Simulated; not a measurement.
# AlAs+ (doublet): trial inputs and their diagnosis at distance Al1–As2 = 2.761 Å

3 inputs are run for AlAs+ (doublet) as typed; the log has to tell whether the result can be used and what must change.

Computed with an electronic-structure code, Gaussian basis. Level: the settings change from run to run.

28 further runs of the same task are left out: 8 for a known fault of the program, 13 that didn't finish, 7 set aside as unsound or not needed.

## (1) The geometry

The geometry derives from a PBE0/def2-TZVP stationary point (not a proven minimum). One bond is set to the value named and the two fragments are kept rigid. No spin-orbit coupling is included. The filled d shell of As may be among the frozen orbitals whatever the setting's name suggests; the logs give the count.

2 atoms, charge 1, spin multiplicity 2.

Atoms are counted from 1 here; the program's logs count them from 0.

Bond lengths: Al1–As2 2.761 Å.

Coordinates:

```xyz
2
charge 1, multiplicity 2
Al    0.0000    0.0000    0.0000
As    0.0000    0.0000    2.7610
```

## (2) Try 1

Contents of in.yaml:

```yaml
crystal:
  periodic: [false, false, false]
  atoms:
    - {symbol: Al, position_ang: [0.000000, 0.000000, 0.000000]}
    - {symbol: As, position_ang: [0.000000, 0.000000, 2.761000]}
basis:
  gaussian: {orbitals: cc-pVDZ}
total_charge: 1
magnetization: {spin_polarized: false, initial_magnetization: 1}
correlation: {method: sc_nevpt2, electrons: outside_noble_gas, active_space: {window: {electrons: 1, orbitals: 2}}}
output: {forces: true}
```

Run with:

```
> dft run in.yaml --threads 1 --pin off --events-out ev --progress --plain --max-ram 2393MiB
```

The log of the run:

```text
Functional definition: HF
  name "HF"
  cite "Fock, Z. Phys. 61, 126 (1930) doi:10.1007/BF01340294"
  parent pbe
  exchange = exact_x
  correlation = 0
511 factors; integrals over basis functions are off by at most 9.3e-4 eV
mean field evaluation 1: about -67366.3219 eV, gradient 1.7e1 eV
mean field evaluation 2: about -67366.3235 eV, gradient 1.7e1 eV
mean field evaluation 4: about -67368.3955 eV, gradient 4.6e0 eV
mean field evaluation 8: about -67368.7222 eV, gradient 3.3e-1 eV
mean field evaluation 16: about -67368.7324 eV, gradient 1.4e-2 eV
mean field evaluation 32: about -67369.1341 eV, gradient 6.1e-2 eV
mean field evaluation 64: about -67363.2370 eV, gradient 2.3e-6 eV
mean field evaluation 96: about -67368.7274 eV, gradient 2.0e-1 eV
mean field evaluation 128: about -67368.8850 eV, gradient 2.0e0 eV
mean field evaluation 160: about -67369.1341 eV, gradient 5.5e-2 eV
mean field evaluation 192: about -67368.4313 eV, gradient 1.3e-4 eV
mean field -67369.13413623 eV, -2475.7700150672 hartree, gradient 2.9e-6 eV, S^2 0.750000; 17 other end points of the search recorded, 0 dependent functions left out
reference -67369.13413623 eV, -2475.7700150672 hartree; 23, 22 occupied and 22, 23 virtual orbitals, 511 factors
state -67369.13413623 eV, -2475.7700150672 hartree
state -67369.13413623 eV, -2475.7700150672 hartree; corrected -67371.76167511 eV, -2475.8665753401 hartree
WARN: 1 active orbitals are nearly empty or full. The corrections depend on them more than the energy does, and are more stable in an active space without them
the calculation of the forces begins
Error: an active orbital is full or empty, and SC-NEVPT2 has no forces then: leave it out of the active space
```

Run time: 9 s. Hardware: 1 thread of Arm Neoverse V2, shared host.

Diagnosis: The run stopped with an error. It says: «an active orbital is full or empty, and SC-NEVPT2 has no forces then: leave it out of the active space». Cure: drop the forces, or choose an active space whose orbitals are all partly filled.

## (3) Try 2

Contents of in.yaml:

```yaml
crystal:
  periodic: [false, false, false]
  atoms:
    - {symbol: Al, position_ang: [0.000000, 0.000000, 0.000000]}
    - {symbol: As, position_ang: [0.000000, 0.000000, 2.761000]}
basis:
  gaussian: {orbitals: cc-pVDZ, point_charges: [{charge: -1.00, position_ang: [3.149, 0.886, -0.588]}]}
total_charge: 1
magnetization: {spin_polarized: false, initial_magnetization: 1}
correlation: {active_space: {ras: {orbitals: [8, 1, 22], electrons: 14, max_holes: 2, max_particles: 2}, fixed_orbitals: true}}
scf: {lower_state_search: full}
```

Same command.

The log of the run:

```text
Functional definition: HF
  name "HF"
  cite "Fock, Z. Phys. 61, 126 (1930) doi:10.1007/BF01340294"
  parent pbe
  exchange = exact_x
  correlation = 0
511 factors; integrals over basis functions are off by at most 9.3e-4 eV
mean field evaluation 1: about -67370.1482 eV, gradient 2.0e1 eV
mean field evaluation 2: about -67370.1497 eV, gradient 2.0e1 eV
mean field evaluation 4: about -67372.8314 eV, gradient 4.7e0 eV
mean field evaluation 8: about -67373.1365 eV, gradient 2.7e-1 eV
mean field evaluation 16: about -67373.1484 eV, gradient 5.4e-2 eV
mean field evaluation 32: about -67373.1492 eV, gradient 3.7e-4 eV
mean field evaluation 64: about -67373.2974 eV, gradient 2.1e0 eV
mean field evaluation 96: about -67373.1492 eV, gradient 1.3e-1 eV
mean field evaluation 128: about -67372.9186 eV, gradient 1.0e0 eV
mean field evaluation 160: about -67372.9343 eV, gradient 7.3e-1 eV
mean field evaluation 192: about -67373.1492 eV, gradient 8.4e-4 eV
mean field evaluation 224: about -67373.0646 eV, gradient 9.2e-1 eV
mean field evaluation 256: about -67372.9754 eV, gradient 4.8e0 eV
mean field evaluation 288: about -67373.3763 eV, gradient 2.9e-1 eV
mean field evaluation 320: about -67373.1489 eV, gradient 3.2e-2 eV
mean field -67373.37743529 eV, -2475.9259534315 hartree, gradient 5.1e-6 eV, S^2 0.750000; 23 other end points of the search recorded, 0 dependent functions left out
reference -67373.37743529 eV, -2475.9259534315 hartree; 23, 22 occupied and 22, 23 virtual orbitals, 511 factors
Error: 14 electrons in 31 orbitals form no window around the highest filled level of the reference
```

Wall time 5.5 s (1 thread of Arm Neoverse V2, shared host).

What is wrong: The run stopped with an error. The electron count of the restricted space is wrong. Cure: count the correlated electrons again.

## (4) Try 3

Contents of in.yaml:

```yaml
crystal:
  periodic: [false, false, false]
  atoms:
    - {symbol: Al, position_ang: [0.000000, 0.000000, 0.000000]}
    - {symbol: As, position_ang: [0.000000, 0.000000, 2.761000]}
basis:
  gaussian: {orbitals: def2-TZVPP}
total_charge: 1
magnetization: {spin_polarized: false, initial_magnetization: 1}
correlation: {method: ccsdtq, electrons: all}
```

The command is unchanged.

The log of the run:

```text
Functional definition: HF
  name "HF"
  cite "Fock, Z. Phys. 61, 126 (1930) doi:10.1007/BF01340294"
  parent pbe
  exchange = exact_x
  correlation = 0
956 factors; integrals over basis functions are off by at most 2.3e-7 eV
mean field evaluation 1: about -67367.0567 eV, gradient 2.0e1 eV
mean field evaluation 2: about -67367.1031 eV, gradient 2.0e1 eV
mean field evaluation 4: about -67369.2119 eV, gradient 5.5e0 eV
mean field evaluation 8: about -67369.5525 eV, gradient 6.6e-1 eV
mean field evaluation 16: about -67369.6014 eV, gradient 1.6e-5 eV
mean field evaluation 32: about -67369.9780 eV, gradient 1.1e-4 eV
mean field evaluation 64: about -67369.3245 eV, gradient 4.6e-1 eV
mean field evaluation 96: about -67369.3021 eV, gradient 1.3e-5 eV
mean field evaluation 128: about -67369.3004 eV, gradient 4.3e-1 eV
mean field evaluation 160: about -67369.9728 eV, gradient 2.2e-1 eV
mean field evaluation 192: about -67369.6012 eV, gradient 5.4e-2 eV
mean field evaluation 224: about -67369.7230 eV, gradient 8.9e0 eV
mean field evaluation 256: about -67358.9631 eV, gradient 2.0e1 eV
mean field evaluation 288: about -67369.3021 eV, gradient 2.4e-4 eV
mean field evaluation 320: about -67365.4746 eV, gradient 2.7e-3 eV
mean field evaluation 352: about -67369.3560 eV, gradient 4.6e0 eV
mean field evaluation 384: about -67365.8932 eV, gradient 3.5e-3 eV
mean field evaluation 416: about -67366.2498 eV, gradient 3.9e-3 eV
mean field evaluation 448: about -67369.9779 eV, gradient 6.2e-2 eV
mean field evaluation 480: about -67369.6014 eV, gradient 3.1e-4 eV
mean field evaluation 512: about -67369.3021 eV, gradient 1.6e-3 eV
mean field evaluation 544: about -67365.8560 eV, gradient 3.1e0 eV
mean field evaluation 576: about -67365.8932 eV, gradient 1.5e-2 eV
mean field evaluation 608: about -67365.4747 eV, gradient 1.8e-2 eV
mean field evaluation 640: about -67363.8107 eV, gradient 1.2e-1 eV
mean field evaluation 672: about -67369.9780 eV, gradient 1.1e-2 eV
mean field evaluation 704: about -67365.3993 eV, gradient 1.7e1 eV
mean field evaluation 736: about -67369.2710 eV, gradient 1.3e0 eV
mean field evaluation 768: about -67366.2478 eV, gradient 2.7e-1 eV
mean field evaluation 800: about -67363.0998 eV, gradient 1.0e1 eV
mean field evaluation 832: about -67369.9409 eV, gradient 2.9e0 eV
mean field evaluation 864: about -67369.2987 eV, gradient 3.4e-1 eV
mean field evaluation 896: about -67365.9112 eV, gradient 3.6e0 eV
mean field evaluation 928: about -67366.2498 eV, gradient 1.4e-4 eV
mean field evaluation 960: about -67365.8932 eV, gradient 9.0e-3 eV
mean field -67369.97796439 eV, -2475.8010251801 hartree, gradient 2.4e-6 eV, S^2 0.750000; 16 other end points of the search recorded, 0 dependent functions left out
mean field evaluation 992: about -67369.3906 eV, gradient 8.2e-1 eV
mean field evaluation 1024: about -67369.6652 eV, gradient 1.5e0 eV
mean field evaluation 1056: about -67371.2523 eV, gradient 4.3e-4 eV
mean field evaluation 1088: about -67369.4184 eV, gradient 1.5e-1 eV
mean field evaluation 1120: about -67369.4690 eV, gradient 4.7e-1 eV
mean field evaluation 1152: about -67371.2522 eV, gradient 9.6e-3 eV
mean field evaluation 1184: about -67369.6183 eV, gradient 5.9e-1 eV
mean field evaluation 1216: about -67369.4297 eV, gradient 1.6e-3 eV
mean field evaluation 1248: about -67369.6739 eV, gradient 7.6e0 eV
mean field evaluation 1280: about -67366.1405 eV, gradient 7.2e0 eV
mean field evaluation 1312: about -67369.8574 eV, gradient 1.3e-1 eV
mean field evaluation 1344: about -67371.9141 eV, gradient 7.3e-3 eV
mean field evaluation 1376: about -67369.9780 eV, gradient 5.1e-4 eV
mean field evaluation 1408: about -67369.9780 eV, gradient 2.0e-2 eV
determinant -67369.97796439 eV, -2475.8010251801 hartree, with singles and doubles -67384.10905589 eV, -2476.3203332145 hartree
determinant -67369.60139222 eV, -2475.7871864082 hartree, with singles and doubles -67383.89320155 eV, -2476.3124007139 hartree
determinant -67369.30208356 eV, -2475.7761870179 hartree, with singles and doubles -67383.65360253 eV, -2476.3035956120 hartree
```

It took 99 s on 1 thread of Arm Neoverse V2, shared host.

What is wrong: The run was cut at its time limit. The job is too large for the time given. Cure: a smaller basis or space, or a lower level; a longer limit helps only where the log shows it near its end.

## (5) How the runs ended

| try | level | ended | cause | time |
| --- | --- | --- | --- | --- |
| 1 | NEVPT2(1,2)/cc-pVDZ | stopped by an error | an active orbital is full or empty, and SC-NEVPT2 has no forces then: leave it out of the active space | 9 s |
| 2 | CISD/cc-pVDZ | stopped by an error | the electron count of the restricted space is wrong | 5.5 s |
| 3 | CCSDTQ on ROHF/def2-TZVPP | cut at its time limit | the job is too large for the time given | 99 s |

2 stopped by an error, 1 cut at its time limit.
